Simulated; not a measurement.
# ZnSe2: element swaps in one structure, part 2 of 2

What happens to the structure of ZnSe2 under Zn → Cu? Each swap replaces an element on all its sites; cell and atoms are relaxed again.

DFT PBEsol, scalar-relativistic, plane waves, PAW. The steps go on from the part before.

**5. Relaxing cell and atoms (CuSe2)**

File input.yaml:

```yaml
crystal:
  lattice:
    - [6.0401018245, 0.0, 0.0]
    - [0.0, 6.0401018245, 0.0]
    - [0.0, 0.0, 6.0401018245]
  atoms:
    - { symbol: Cu, position: [0.5, 0.5, 0.0] }
    - { symbol: Cu, position: [0.5, 0.0, 0.5] }
    - { symbol: Cu, position: [0.0, 0.5, 0.5] }
    - { symbol: Cu, position: [0.0, 0.0, 0.0] }
    - { symbol: Se, position: [0.1130564331, 0.8869435669, 0.3869435669] }
    - { symbol: Se, position: [0.8869435669, 0.3869435669, 0.1130564331] }
    - { symbol: Se, position: [0.3869435669, 0.1130564331, 0.8869435669] }
    - { symbol: Se, position: [0.6130564331, 0.6130564331, 0.6130564331] }
    - { symbol: Se, position: [0.8869435669, 0.1130564331, 0.6130564331] }
    - { symbol: Se, position: [0.1130564331, 0.6130564331, 0.8869435669] }
    - { symbol: Se, position: [0.6130564331, 0.8869435669, 0.1130564331] }
    - { symbol: Se, position: [0.3869435669, 0.3869435669, 0.3869435669] }
basis:
  ecutwfc: 420
kpoints:
  mp_grid: { grid: [6, 6, 6] }
hamiltonian:
  xc: pbesol
scf:
  occupations: { method: gaussian, width: 0.1 }
output:
  forces: true
  stress: true
  eigenvalues: true
  write_density: true
  write_potential: true
  elf: true
  volumetric_format: npy
relax:
  adjacent_minimum: "off"
  f_tol: 0.01
  max_steps: 60
  cell: { stress_tol: 0.1 }
```

Command:

```sh
$ dft run input.yaml --threads 2 --pin off --max-ram 5120MiB --backend cpu --events-out ev --progress --plain --runs-dir out
```

The program printed, shortened:

```text
Warning: RAYON_NUM_THREADS=2 ignored (pool sized by the plan → 2); use --threads N
[...]
Pseudopotentials: kind: paw
Pseudopotential: Cu, paw, valence charge 19, recommended cutoff 420 eV (normal), Cu.paw
Pseudopotential: Se, paw, valence charge 16, recommended cutoff 420 eV (normal), Se.paw
Functional definition: PBEsol
[...]
Crystal: 12 atoms, lattice volume = 220.360 Å³
Basis set: ecut = 420 eV, 4337 PW (Γ), exchange–correlation on 90×90×90 points (8 copies of the dense FFT grid, shifted against one another)
Bands: 123, of which v1, the nominal top of the filled ones, is band 102 counted from 1 (101 counted from 0)
Symmetry: 24 space group operations
Space group: Pa-3 (ITA 205), of the structure as read, at distance tolerance 6.0e-5 Å
k-points: 24 of 216
[...]
  cell:  # Å, volume = 220.3600 Å³
    - [6.0401018245, 0.0, 0.0]
    - [0.0, 6.0401018245, 0.0]
    - [0.0, 0.0, 6.0401018245]
  atoms:
    - { symbol: Cu, position: [0.49999999999999994, 0.49999999999999994, 0.0] }
    - { symbol: Cu, position: [0.49999999999999994, 0.0, 0.49999999999999994] }
    - { symbol: Cu, position: [0.0, 0.49999999999999994, 0.49999999999999994] }
    - { symbol: Cu, position: [0.0, 0.0, 0.0] }
    - { symbol: Se, position: [0.1130564331, 0.8869435668999999, 0.3869435668999999] }
    - { symbol: Se, position: [0.8869435668999999, 0.3869435668999999, 0.1130564331] }
    - { symbol: Se, position: [0.3869435668999999, 0.1130564331, 0.8869435668999999] }
    - { symbol: Se, position: [0.6130564331, 0.6130564331, 0.6130564331] }
    - { symbol: Se, position: [0.8869435668999999, 0.1130564331, 0.6130564331] }
    - { symbol: Se, position: [0.1130564331, 0.6130564331, 0.8869435668999999] }
    - { symbol: Se, position: [0.6130564331, 0.8869435668999999, 0.1130564331] }
    - { symbol: Se, position: [0.3869435668999999, 0.3869435668999999, 0.3869435668999999] }
```

Run time: 2.4 min. Hardware: 2 threads of AMD EPYC (Zen 3), shared host; peak memory 0.93 GiB.

The steps of the relaxation:

| step | energy from step 1 (eV/cell) | largest force component (eV/Å) | pressure (GPa) | volume (Å³) |
| --- | --- | --- | --- | --- |
| 1 | 0.0000 | 0.0038 | -0.01 | 220.36 |
| 2 | 0.0000 | 0.0038 | -0.01 | 220.36 |

Step 1 is the start. Step 2 repeats the geometry before it on a plane-wave basis chosen anew for that cell, so its energy need not be comparable with the rows above.

|  | before | after | change |
| --- | --- | --- | --- |
| a (Å) | 6.040 | 6.040 | 0.0 % |
| b (Å) | 6.040 | 6.040 | 0.0 % |
| c (Å) | 6.040 | 6.040 | 0.0 % |
| volume (Å³/atom) | 18.36 | 18.36 | 0.0 % |
| shortest distance (Å) | 2.366 | 2.366 | 0.0 % |
| space group (0.01 Å) | Pa-3 | Pa-3 | same |

The run keeps the 24 symmetry operations of the start, so it could not have lowered the symmetry.

Density in a lattice plane of the grid's cell (edges 6.04 and 6.04 Å, at 0.000 of the third edge), which holds Cu.

Ten even steps from '0' (0.08 e/Å³) to '9' (70.06 e/Å³):
```
420000000000000000000002
000000000000000000000000
000000000000000000000000
000000000000000000000000
000000000000000000000000
000000000000000000000000
000000000000000000000000
000000000000000000000000
000000000002320000000000
000000000014841000000000
000000000002320000000000
000000000000000000000000
000000000000000000000000
000000000000000000000000
000000000000000000000000
000000000000000000000000
000000000000000000000000
000000000000000000000000
420000000000000000000002
951000000000000000000015
```
Columns run along the first of these edges and rows up along the second, over one cell in 24 and 20 even steps from the bottom left corner. Atoms in the plane (fractional): Cu at (0.50, 0.50), Cu at (0.00, 0.00).

ELF in the same plane.

Ten even steps from ' ' (0.06) to '@' (0.92):
```
##++::....==##%%##########**++++====--......::++
::........++##%%%%######**++==::................
....  ..::++##%%%%%%####**++--..      ..........
::........==**%%%%%%%%%%##++::      ..--==++==--
++--..    ..==**##%%####++--..    ..==**##%%####
##++::      ..--==++==--::........==**%%%%%%%%%%
**++--..      ..............  ..::++##%%%%%%####
**++==::::..............::::....::++##%%%%######
##**++++++==--......::++##++::....==##%%########
####********++::....--##@@##--....::++********##
##########%%##==....::++##++::......--==++++++**
**######%%%%##++::....::::..............::::==++
**####%%%%%%##++::..  ..............      ..--++
##%%%%%%%%%%**==........::--==++==--..      ::++
++####%%##**==..    ..--++####%%##**==..    ..--
::--==++==--..      ::++##%%%%%%%%%%**==........
............      ..--++**####%%%%%%##++::..  ..
::................::==++**######%%%%##++........
##++::......--====++++**##########%%##==....::++
@@%%--....::++####****######****####++::....--%%
```
Columns run along the first of these edges and rows up along the second, over one cell in 24 and 20 even steps from the bottom left corner. Atoms in the plane (fractional): Cu at (0.50, 0.50), Cu at (0.00, 0.00).

Both are smooth fields of the valence electrons: close to the nuclei they are not physical.

Maxima of ELF outside the ion cores: 0.84 on the Se–Cu line, 0.8 Å from Se; 0.84 in the shell around Se, 0.8 Å from Se; 0.70 on the Se–Se line, 1.1 Å from Se.

**6. Side by side**

Lengths are those of the vectors of the cell that was run:

```csv
swap,formula,volume (Å³/atom),a (Å),b (Å),c (Å),gap (eV),space group,ΔH_f (eV/atom)
none,ZnSe2,20.24,6.239,6.239,6.239,0.68 i,Pa-3 (205),-0.340
Zn → Cd,CdSe2,24.02,6.605,6.605,6.605,0.56 i,Pa-3 (205),-0.327
Zn → Cu,CuSe2,18.36,6.040,6.040,6.040,metal,Pa-3 (205),-0.109
```

Lengths are those of the computed cell. Gaps are Kohn-Sham gaps over the whole zone (d direct, i indirect). Formation energies count from the elements' standard states in the same functional (gases as molecules), at zero temperature and without zero-point motion. Rows of earlier swaps come from the sessions before.

**7. Results**

The summary covers parts 1 to 2.

| quantity | value |
| --- | --- |
| Zn → Cu (CuSe2) | 18.36 Å³/atom, gap none (metal), ΔH_f -0.11 eV/atom |

Per atom and against the relaxed parent, CdSe2 is the largest of the new crystals (+18.7 %) and CuSe2 the smallest (-9.3 %). The start has a gap, but CuSe2 comes out metallic. ZnSe2 has the lowest formation energy in this structure (-0.34 eV/atom). A negative value alone does not show stability: other structures and competing compounds were not computed. Starting moments were lost in some runs.
